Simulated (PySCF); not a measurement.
# SnCl2 (SMILES [Cl][Sn][Cl]): B3LYP/STO-3G

What is the vertical singlet–triplet gap of SnCl2 at B3LYP/STO-3G? The job is set up through a Python script.

Program for the calculation: PySCF 2.14.0.

12 further runs of the same task are left out: 3 that didn't finish, 9 set aside as unsound or not needed.

### Step 1. Starting point

The species is SnCl2 (3 atoms), meant as a singlet with charge 0. SMILES: `[Cl][Sn][Cl]`. Geometry: relaxed at PBE0-D4/def2-TZVP.

Bond lengths: Cl1–Sn2 2.363 Å, Sn2–Cl3 2.363 Å. Angles: Cl1–Sn2–Cl3 98.4°.

### Step 2. The energy at B3LYP/STO-3G

File input.xyz:

```xyz
3
Cl2Sn
Cl     1.154200     1.220700     0.756000
Sn    -0.796900     0.518900    -0.376600
Cl    -0.368200    -1.804500    -0.392600
```

File job.py:

```python
# [Cl][Sn][Cl]
from pyscf import gto, dft

mol = gto.M(
    atom='input.xyz',
    max_memory=1860,
    basis='sto-3g',
    charge=0,
    verbose=4,
)

myscf = dft.RKS(mol)
myscf.xc = 'b3lyp'
myscf.grids.level = 5
myscf.conv_tol = 1e-10
myscf.kernel()
if not myscf.converged:
    myscf = myscf.newton().run(myscf.mo_coeff, myscf.mo_occ)

e_tot = myscf.e_tot
print(f'total energy: {e_tot:.8f} hartree')
```

Started as:

```sh
$ OMP_NUM_THREADS=1 python job.py
```

The log of the run:

```text
PySCF version 2.14.0

[INPUT] num. atoms = 3
[INPUT] num. electrons = 84
[INPUT] charge = 0
[INPUT] spin (= nelec alpha-beta = 2S) = 0
[INPUT] symmetry False subgroup None
[INPUT] Mole.unit = angstrom
[INPUT] Symbol           X                Y                Z      unit          X                Y                Z       unit  Magmom
[INPUT]  1 Cl     1.154200000000   1.220700000000   0.756000000000 AA    2.181121892973   2.306788680257   1.428632950171 Bohr   0.0
[INPUT]  2 Sn    -0.796900000000   0.518900000000  -0.376600000000 AA   -1.505922748666   0.980578886037  -0.711670858511 Bohr   0.0
[INPUT]  3 Cl    -0.368200000000  -1.804500000000  -0.392600000000 AA   -0.695797159065  -3.410010791778  -0.741906476504 Bohr   0.0

nuclear repulsion = 423.522351831536
number of shells = 21
number of NR pGTOs = 135
number of NR cGTOs = 45
basis = sto-3g
ecp = {}

******** <class 'pyscf.dft.rks.RKS'> ********
method = RKS
initial guess = minao
damping factor = 0
level_shift factor = 0
DIIS = <class 'pyscf.scf.diis.CDIIS'>
diis_start_cycle = 1
diis_space = 8
diis_damp = 0
SCF conv_tol = 1e-10
SCF conv_tol_grad = None
SCF max_cycles = 50
direct_scf = True
direct_scf_tol = 1e-13
XC library pyscf.dft.libxc version 7.0.0
    S. Lehtola, C. Steigemann, M. J.T. Oliveira, and M. A.L. Marques.,  SoftwareX 7, 1–5 (2018)
XC functionals = b3lyp
    P. J. Stephens, F. J. Devlin, C. F. Chabalowski, and M. J. Frisch.,  J. Phys. Chem. 98, 11623 (1994)
radial grids:
    Treutler-Ahlrichs [JCP 102, 346 (1995); DOI:10.1063/1.469408] (M4) radial grids

becke partition: Becke, JCP 88, 2547 (1988); DOI:10.1063/1.454033
pruning grids: <function nwchem_prune>
grids dens level: 5
symmetrized grids: False
atomic radii adjust function: <function treutler_atomic_radii_adjust>
small_rho_cutoff = 0
Set gradient conv threshold to 1e-05
Initial guess from minao.
tot grids = 133104
init E= -6858.81348786427
  HOMO = -0.565686934106698  LUMO = -0.428472760723209  gap/eV = 3.73379
cycle= 1 E= -6875.78765605284  delta_E=  -17  |g|= 0.209  |ddm|= 2.31
  HOMO = -0.177380203907544  LUMO = -0.0283605748528571  gap/eV = 4.05503
cycle= 2 E= -6875.7958190042  delta_E= -0.00816  |g|= 0.018  |ddm|= 0.258
  HOMO = -0.176376139683614  LUMO = -0.0248309929041392  gap/eV = 4.12375
cycle= 3 E= -6875.7958328281  delta_E= -1.38e-05  |g|= 0.0167  |ddm|= 0.101
  HOMO = -0.177912667834468  LUMO = -0.0274765822566094  gap/eV = 4.09357
cycle= 4 E= -6875.79603374235  delta_E= -0.000201  |g|= 0.000508  |ddm|= 0.051
  HOMO = -0.177920146275243  LUMO = -0.0273961751423416  gap/eV = 4.09597
cycle= 5 E= -6875.79603391242  delta_E= -1.7e-07  |g|= 2.39e-05  |ddm|= 0.00137
  HOMO = -0.177916899039121  LUMO = -0.0273995953879071  gap/eV = 4.09578
cycle= 6 E= -6875.79603391292  delta_E= -5.07e-10  |g|= 1.82e-06  |ddm|= 0.000109
  HOMO = -0.177916945978182  LUMO = -0.0273990910316282  gap/eV = 4.09580
cycle= 7 E= -6875.79603391293  delta_E= -9.09e-12  |g|= 1.46e-07  |ddm|= 6.47e-06
  HOMO = -0.177916929883759  LUMO = -0.0273990502885353  gap/eV = 4.09580
Extra cycle  E= -6875.79603391293  delta_E= -1.82e-12  |g|= 1.2e-07  |ddm|= 7.77e-07
converged SCF energy = -6875.79603391293
total energy: -6875.79603391 hartree
```

Run time: 1.6 s. Hardware: 1 thread of AMD EPYC 9R45 (Zen 5), shared host; peak memory 0.26 GiB.

### Step 3. The triplet, same level

input.xyz is that of step 2.

File input.py:

```python
from pyscf import gto, dft

system = gto.M(
    atom='input.xyz',
    max_memory=1860,
    verbose=4,
    basis='sto-3g',
    charge=0,
    spin=2,
)

calc0 = dft.UKS(system, xc='b3lyp')
calc0.grids.level = 5
calc0.conv_tol = 1e-10
calc0.kernel()
if not calc0.converged:
    calc0 = calc0.newton().run(calc0.mo_coeff, calc0.mo_occ)

e_tot = calc0.e_tot
print('E(%s) = %.9f' % ('B3LYP', e_tot))
```

Started as:

```sh
$ OMP_NUM_THREADS=1 python input.py
```

The log of the run:

```text
PySCF version 2.14.0

[INPUT] num. atoms = 3
[INPUT] num. electrons = 84
[INPUT] charge = 0
[INPUT] spin (= nelec alpha-beta = 2S) = 2
[INPUT] symmetry False subgroup None
[INPUT] Mole.unit = angstrom
[INPUT] Symbol           X                Y                Z      unit          X                Y                Z       unit  Magmom
[INPUT]  1 Cl     1.154200000000   1.220700000000   0.756000000000 AA    2.181121892973   2.306788680257   1.428632950171 Bohr   0.0
[INPUT]  2 Sn    -0.796900000000   0.518900000000  -0.376600000000 AA   -1.505922748666   0.980578886037  -0.711670858511 Bohr   0.0
[INPUT]  3 Cl    -0.368200000000  -1.804500000000  -0.392600000000 AA   -0.695797159065  -3.410010791778  -0.741906476504 Bohr   0.0

nuclear repulsion = 423.522351831536
number of shells = 21
number of NR pGTOs = 135
number of NR cGTOs = 45
basis = sto-3g
ecp = {}

******** <class 'pyscf.dft.uks.UKS'> ********
method = UKS
initial guess = minao
damping factor = 0
level_shift factor = 0
DIIS = <class 'pyscf.scf.diis.CDIIS'>
diis_start_cycle = 1
diis_space = 8
diis_damp = 0
SCF conv_tol = 1e-10
SCF conv_tol_grad = None
SCF max_cycles = 50
direct_scf = True
direct_scf_tol = 1e-13
number electrons alpha = 43  beta = 41
XC library pyscf.dft.libxc version 7.0.0
    S. Lehtola, C. Steigemann, M. J.T. Oliveira, and M. A.L. Marques.,  SoftwareX 7, 1–5 (2018)
XC functionals = b3lyp
    P. J. Stephens, F. J. Devlin, C. F. Chabalowski, and M. J. Frisch.,  J. Phys. Chem. 98, 11623 (1994)
radial grids:
    Treutler-Ahlrichs [JCP 102, 346 (1995); DOI:10.1063/1.469408] (M4) radial grids

becke partition: Becke, JCP 88, 2547 (1988); DOI:10.1063/1.454033
pruning grids: <function nwchem_prune>
grids dens level: 5
symmetrized grids: False
atomic radii adjust function: <function treutler_atomic_radii_adjust>
small_rho_cutoff = 0
Set gradient conv threshold to 1e-05
tot grids = 133104
init E= -6858.81348786427
[... the frontier-level lines of each cycle are left out ...]


cycle= 1 E= -6875.69484049283  delta_E= -16.9  |g|= 0.156  |ddm|= 1.97


cycle= 2 E= -6875.70570564808  delta_E= -0.0109  |g|= 0.0567  |ddm|= 0.434


cycle= 3 E= -6875.7086167502  delta_E= -0.00291  |g|= 0.0339  |ddm|= 0.274


cycle= 4 E= -6875.71038203342  delta_E= -0.00177  |g|= 0.00226  |ddm|= 0.113


cycle= 5 E= -6875.71039564183  delta_E= -1.36e-05  |g|= 0.000345  |ddm|= 0.0143


cycle= 6 E= -6875.71039602866  delta_E= -3.87e-07  |g|= 4.54e-05  |ddm|= 0.00261


cycle= 7 E= -6875.71039603588  delta_E= -7.23e-09  |g|= 4.08e-06  |ddm|= 0.00039


cycle= 8 E= -6875.7103960359  delta_E= -1.82e-11  |g|= 9.42e-07  |ddm|= 2.61e-05


Extra cycle  E= -6875.71039603592  delta_E= -1.64e-11  |g|= 6.42e-07  |ddm|= 5.61e-06
converged SCF energy = -6875.71039603592  <S^2> = 2.0010661  2S+1 = 3.0007107
E(B3LYP) = -6875.710396036
```

Wall time 2.6 s (1 thread of AMD EPYC 9R45 (Zen 5), shared host); peak memory 0.27 GiB.

### Step 4. What came out

At B3LYP/STO-3G:

| quantity | value |
| --- | --- |
| singlet: total energy | -6875.79603 Eh |
| singlet: dipole moment | 3.11 D |
| singlet: HOMO energy | -4.84 eV |
| singlet: LUMO energy | -0.75 eV |
| singlet: HOMO–LUMO gap | 4.10 eV |
| triplet: total energy | -6875.71040 Eh |
| triplet: dipole moment | 4.31 D |
| triplet: HOMO energy (highest over α and β) | -2.51 eV |
| triplet: ⟨S²⟩ | 2.001 |
| vertical energy of the triplet above the singlet | 2.330 eV |

What this shows: At this shape the triplet lies 2.33 eV (54 kcal/mol) above the singlet. In a minimal basis such a difference can be off by several eV, whatever the method. Relativity is left out (singlet) although the molecule holds a heavy atom. Relativity is left out (triplet) although the molecule holds a heavy atom.
